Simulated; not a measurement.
# C₂H₇FSSi: single points with varied inputs, part 2 of 2

Gaussian basis; the settings change from run to run. The steps go on from the part before.

## 6. RPA/def2-TZVPD

The input, in.yaml:

```yaml
crystal:
  periodic: [false, false, false]
  atoms:
    - {symbol: C, position_ang: [-1.400840, 0.469688, -0.047827]}
    - {symbol: C, position_ang: [-0.186737, -0.312246, -0.512727]}
    - {symbol: S, position_ang: [-0.160487, -2.046590, 0.050394]}
    - {symbol: Si, position_ang: [1.482779, 0.324766, 0.031806]}
    - {symbol: F, position_ang: [1.635915, 1.886085, -0.315682]}
    - {symbol: H, position_ang: [-2.327160, -0.020186, -0.356479]}
    - {symbol: H, position_ang: [-1.417578, 0.559506, 1.041530]}
    - {symbol: H, position_ang: [-1.384971, 1.480915, -0.463850]}
    - {symbol: H, position_ang: [-0.186343, -0.405145, -1.603878]}
    - {symbol: H, position_ang: [-0.133926, -1.783831, 1.368461]}
    - {symbol: H, position_ang: [1.587919, 0.192115, 1.506728]}
    - {symbol: H, position_ang: [2.568430, -0.400079, -0.664674]}
basis:
  gaussian: {orbitals: def2-TZVPD}
hamiltonian: {xc: {name: HF}}
correlation: {method: rpa}
```

The run is started by

```sh
$ dft run in.yaml --threads 4 --pin off --events-out ev --progress --plain --max-ram 10444MiB
```

What it wrote:

```text
Functional definition: HF
  name "HF"
  cite "Fock, Z. Phys. 61, 126 (1930) doi:10.1007/BF01340294"
  parent pbe
  exchange = exact_x
  correlation = 0
1796 factors; integrals over basis functions are off by at most 8.2e-4 eV
mean field evaluation 1: about -23558.1521 eV, gradient 3.7e1 eV
mean field evaluation 2: about -23558.2373 eV, gradient 3.7e1 eV
mean field evaluation 4: about -23561.7297 eV, gradient 4.2e0 eV
mean field evaluation 8: about -23561.8020 eV, gradient 3.0e-1 eV
mean field -23561.80253839 eV, -865.8802725226 hartree, gradient 2.6e-6 eV, S^2 0.000000; 0 other end points of the search recorded, 0 dependent functions left out
13 core orbitals not correlated: weight in the atoms' cores, before any rotation towards them, 1.000 or more for the frozen orbitals, at most 0.000 for the correlated occupied ones
reference -23561.80253839 eV, -865.8802725226 hartree; 16, 16 occupied and 237, 237 virtual orbitals, 1796 factors
Total energy: -23590.91793725 eV, -866.9502436953 hartree
```

Run time: 6.5 s. Hardware: 4 threads of Arm Neoverse V1, shared host; peak memory 0.85 GiB.

## 7. PBE/cc-pVTZ

This run has charge +1, multiplicity 2, a point charge of 0.50 e beside it, D3(BJ) with three-body dispersion.

in.yaml, as its differences from that of step 6:

```diff
@@ -16,4 +16,6 @@
 basis:
-  gaussian: {orbitals: def2-TZVPD}
-hamiltonian: {xc: {name: HF}}
-correlation: {method: rpa}
+  gaussian: {orbitals: cc-pVTZ, point_charges: [{charge: 0.50, position_ang: [6.644, 0.410, -0.195]}]}
+total_charge: 1
+magnetization: {spin_polarized: true, initial_magnetization: 1}
+hamiltonian: {xc: {name: PBE}, dispersion: d3bjatm}
+output: {forces: true}
```

Same command.

What it wrote (excerpt; [...] marks lines left out):

```text
Functional definition: PBE
  name "PBE"
  cite "Perdew, Burke & Ernzerhof, Phys. Rev. Lett. 77, 3865 (1996) doi:10.1103/PhysRevLett.77.3865"
  parent pbe
[...]
1437 factors; their error is unknown
[...]
mean field -23597.77535459 eV, -867.2022491345 hartree, gradient 3.7e-5 eV, S^2 0.752763; 2 other end points of the search recorded, 0 dependent functions left out
[...]
reference -23597.77539551 eV, -867.2022506382 hartree; 29, 28 occupied and 227, 228 virtual orbitals, 1437 factors
Total energy: -23598.07560131 eV, -867.2132829979 hartree
Atom 0 at    -1.400840     0.469688    -0.047827 Å, force     0.026379     0.425867     0.703579 eV/Å
Atom 1 at    -0.186737    -0.312246    -0.512727 Å, force    -1.606661    -1.715254    -0.713247 eV/Å
Atom 2 at    -0.160487    -2.046590     0.050394 Å, force     0.145243     0.451299    -0.840971 eV/Å
Atom 3 at     1.482779     0.324766     0.031806 Å, force     1.955416     0.949177     0.824280 eV/Å
Atom 4 at     1.635915     1.886085    -0.315682 Å, force    -0.356583     0.019630    -0.217847 eV/Å
Atom 5 at    -2.327160    -0.020186    -0.356479 Å, force    -0.081187    -0.166650    -0.152130 eV/Å
Atom 6 at    -1.417578     0.559506     1.041530 Å, force    -0.128309     0.114852     0.243206 eV/Å
Atom 7 at    -1.384971     1.480915    -0.463850 Å, force     0.149147     0.124362    -0.108430 eV/Å
Atom 8 at    -0.186343    -0.405145    -1.603878 Å, force     0.210840    -0.034568    -0.295533 eV/Å
Atom 9 at    -0.133926    -1.783831     1.368461 Å, force    -0.212300     0.101618     0.645251 eV/Å
Atom 10 at     1.587919     0.192115     1.506728 Å, force    -0.201467    -0.110871     0.113737 eV/Å
Atom 11 at     2.568430    -0.400079    -0.664674 Å, force    -0.050479    -0.187796    -0.193124 eV/Å
Dipole moment:    -0.689272    -0.763013     0.144655 e Å
```

Wall time 6.5 s (4 threads of Arm Neoverse V1, shared host); peak memory 0.46 GiB.

Largest force 2.456 eV/Å, ⟨S²⟩ 0.753.

## 8. CAM-B3LYP/def2-SVP

Set apart from the defaults: multiplicity 3, D3(BJ) dispersion.

in.yaml, as its differences from that of step 7:

```diff
@@ -16,6 +16,5 @@
 basis:
-  gaussian: {orbitals: cc-pVTZ, point_charges: [{charge: 0.50, position_ang: [6.644, 0.410, -0.195]}]}
-total_charge: 1
-magnetization: {spin_polarized: true, initial_magnetization: 1}
-hamiltonian: {xc: {name: PBE}, dispersion: d3bjatm}
+  gaussian: {orbitals: def2-SVP}
+magnetization: {spin_polarized: true, initial_magnetization: 2}
+hamiltonian: {xc: {name: CAM-B3LYP}, dispersion: d3bj}
 output: {forces: true}
```

Same command.

What it wrote (excerpt; [...] marks lines left out):

```text
Functional definition: CAM-B3LYP
  name "CAM-B3LYP"
  cite "Yanai, Tew & Handy, Chem. Phys. Lett. 393, 51 (2004) doi:10.1016/j.cplett.2004.06.011"
  cite "Iikura, Tsuneda, Yanai & Hirao, J. Chem. Phys. 115, 3540 (2001) doi:10.1063/1.1383587"
  cite "Becke, Phys. Rev. A 38, 3098 (1988) doi:10.1103/PhysRevA.38.3098"
  cite "Lee, Yang & Parr, Phys. Rev. B 37, 785 (1988) doi:10.1103/PhysRevB.37.785"
  cite "Vosko, Wilk & Nusair, Can. J. Phys. 58, 1200 (1980) doi:10.1139/p80-159"
[...]
  # Exact exchange under (alpha + beta erf(omega r))/r, Becke's under what is left of 1/r.
[...]
1105 factors; integrals over basis functions are off by at most 1.4e-3 eV
366 factors; integrals over basis functions are off by at most 1.3e-5 eV
[...]
mean field -23602.80055916 eV, -867.3869219963 hartree, gradient 3.8e-5 eV, S^2 2.005925; 2 other end points of the search recorded, 0 dependent functions left out
[...]
Atom 2 at    -0.160487    -2.046590     0.050394 Å, force    -0.133359    -5.056346    -3.753815 eV/Å
Atom 3 at     1.482779     0.324766     0.031806 Å, force     0.248874     0.045504     0.345726 eV/Å
Atom 4 at     1.635915     1.886085    -0.315682 Å, force     0.087626     0.727874    -0.170486 eV/Å
Atom 5 at    -2.327160    -0.020186    -0.356479 Å, force    -0.268770    -0.185946    -0.180109 eV/Å
Atom 6 at    -1.417578     0.559506     1.041530 Å, force    -0.014998     0.004629     0.330713 eV/Å
Atom 7 at    -1.384971     1.480915    -0.463850 Å, force    -0.065648     0.189377    -0.032981 eV/Å
Atom 8 at    -0.186343    -0.405145    -1.603878 Å, force     0.060338    -0.343872    -0.022827 eV/Å
Atom 9 at    -0.133926    -1.783831     1.368461 Å, force    -0.188551     2.364234     3.091692 eV/Å
Atom 10 at     1.587919     0.192115     1.506728 Å, force     0.017346    -0.051255    -0.032490 eV/Å
Atom 11 at     2.568430    -0.400079    -0.664674 Å, force    -0.002772    -0.074515    -0.074682 eV/Å
Dipole moment:    -0.189916    -0.139186    -0.070874 e Å
```

It took 5.5 s on 4 threads of Arm Neoverse V1, shared host; peak memory 0.41 GiB.

Largest force 6.299 eV/Å, dipole 1.18 D, ⟨S²⟩ 2.006.

## 9. revPBE/6-31++G**

This run has a point charge of 1.00 e beside it, D3(BJ) dispersion.

in.yaml, as its differences from that of step 8:

```diff
@@ -16,5 +16,4 @@
 basis:
-  gaussian: {orbitals: def2-SVP}
-magnetization: {spin_polarized: true, initial_magnetization: 2}
-hamiltonian: {xc: {name: CAM-B3LYP}, dispersion: d3bj}
+  gaussian: {orbitals: "6-31++G**", point_charges: [{charge: 1.00, position_ang: [5.227, 0.373, -0.723]}]}
+hamiltonian: {xc: {name: revPBE}, dispersion: d3bj}
 output: {forces: true}
```

Launched as before.

What it wrote (excerpt; [...] marks lines left out):

```text
Functional definition: revPBE
  name "revPBE"
  cite "Zhang & Yang, Phys. Rev. Lett. 80, 890 (1998) doi:10.1103/PhysRevLett.80.890"
  cite "Perdew, Burke & Ernzerhof, Phys. Rev. Lett. 77, 3865 (1996) doi:10.1103/PhysRevLett.77.3865"
[...]
1456 factors; their error is unknown
[...]
mean field -23614.10592643 eV, -867.8023865804 hartree, gradient 1.0e-5 eV, S^2 0.000000; 0 other end points of the search recorded, 0 dependent functions left out
[...]
reference -23614.10604002 eV, -867.8023907547 hartree; 29, 29 occupied and 116, 116 virtual orbitals, 1456 factors
Total energy: -23614.84975664 eV, -867.8297218365 hartree
Atom 0 at    -1.400840     0.469688    -0.047827 Å, force    -0.044464     0.275092     0.125105 eV/Å
Atom 1 at    -0.186737    -0.312246    -0.512727 Å, force     0.106531     0.000394    -0.241575 eV/Å
Atom 2 at    -0.160487    -2.046590     0.050394 Å, force     0.194964    -0.789169    -0.171649 eV/Å
Atom 3 at     1.482779     0.324766     0.031806 Å, force    -1.255282    -0.979775     0.719954 eV/Å
Atom 4 at     1.635915     1.886085    -0.315682 Å, force     0.589002     1.546716    -0.406665 eV/Å
Atom 5 at    -2.327160    -0.020186    -0.356479 Å, force    -0.233046    -0.173711    -0.115317 eV/Å
Atom 6 at    -1.417578     0.559506     1.041530 Å, force    -0.034914     0.030527     0.327599 eV/Å
Atom 7 at    -1.384971     1.480915    -0.463850 Å, force    -0.029991     0.301566    -0.131707 eV/Å
Atom 8 at    -0.186343    -0.405145    -1.603878 Å, force    -0.031439    -0.001734    -0.351182 eV/Å
Atom 9 at    -0.133926    -1.783831     1.368461 Å, force    -0.061402     0.080243     0.384013 eV/Å
Atom 10 at     1.587919     0.192115     1.506728 Å, force     0.244973    -0.067389     0.156506 eV/Å
Atom 11 at     2.568430    -0.400079    -0.664674 Å, force     0.801073    -0.175908    -0.288438 eV/Å
Dipole moment:    -0.737051    -0.093237     0.157127 e Å
```

Wall time 2.2 s (4 threads of Arm Neoverse V1, shared host).

Largest force 1.748 eV/Å, dipole 3.65 D.

## 10. LC-wPBE/def2-mTZVPP

This run has high accuracy.

in.yaml, as its differences from that of step 9:

```diff
@@ -16,4 +16,4 @@
 basis:
-  gaussian: {orbitals: "6-31++G**", point_charges: [{charge: 1.00, position_ang: [5.227, 0.373, -0.723]}]}
-hamiltonian: {xc: {name: revPBE}, dispersion: d3bj}
-output: {forces: true}
+  gaussian: {orbitals: def2-mTZVPP}
+hamiltonian: {xc: {name: LC-wPBE}}
+accuracy: high
```

Same command.

What it wrote (excerpt; [...] marks lines left out):

```text
Functional definition: LC-wPBE
  name "LC-wPBE"
  cite "Vydrov & Scuseria, J. Chem. Phys. 125, 234109 (2006) doi:10.1063/1.2409292"
  cite "Heyd & Scuseria, J. Chem. Phys. 120, 7274 (2004) doi:10.1063/1.1668634"
  cite "Ernzerhof & Perdew, J. Chem. Phys. 109, 3313 (1998) doi:10.1063/1.476928"
  cite "Perdew, Burke & Ernzerhof, Phys. Rev. Lett. 77, 3865 (1996) doi:10.1103/PhysRevLett.77.3865"
  parent pbe
[...]
3257 factors; integrals over basis functions are off by at most 5.9e-9 eV
753 factors; integrals over basis functions are off by at most 2.3e-9 eV
[...]
mean field -23613.74568257 eV, -867.7891478627 hartree, gradient 1.2e-8 eV, S^2 0.000000; 0 other end points of the search recorded, 0 dependent functions left out
reference -23613.74568257 eV, -867.7891478627 hartree; 29, 29 occupied and 122, 122 virtual orbitals, 3257 factors
Total energy: -23613.74568257 eV, -867.7891478627 hartree
```

It took 6.5 s on 4 threads of Arm Neoverse V1, shared host; peak memory 0.75 GiB.

## 11. All runs side by side

```tsv
level	charge	multiplicity	geometry	functions	energy (eV)	time
B97M-V/6-31++G**	0	1	shaken, point charge	145	-23603.795	7.5 s
BHLYP/def2-SVP	0	3	relaxed	113	-23601.936	14 s
B3LYP5/x2c-TZVPPall	0	1	scaled	275	-23666.810	6 s
RPA/aug-cc-pVTZ	-1	2	relaxed	399	-23592.174	5.9 min
RPA/def2-TZVPD	0	1	relaxed	266	-23590.918	6.5 s
PBE/cc-pVTZ	1	2	relaxed, point charge	256	-23598.076	6.5 s
CAM-B3LYP/def2-SVP	0	3	relaxed	113	-23603.048	5.5 s
revPBE/6-31++G**	0	1	relaxed, point charge	145	-23614.850	2.2 s
LC-wPBE/def2-mTZVPP	0	1	relaxed	151	-23613.746	6.5 s
```

## 12. Outcome

What follows sums up all 2 parts.

```
                                         quantity                     value
                                             runs                         9
                                         quickest   revPBE/6-31++G**, 2.2 s
                                          slowest  RPA/aug-cc-pVTZ, 5.9 min
spread of total energies, same state and geometry                   22.8 eV
```

**Reading.** Run time spans a factor of 163, from revPBE/6-31++G** to RPA/aug-cc-pVTZ. The jobs differ in tasks and options as well as level. 
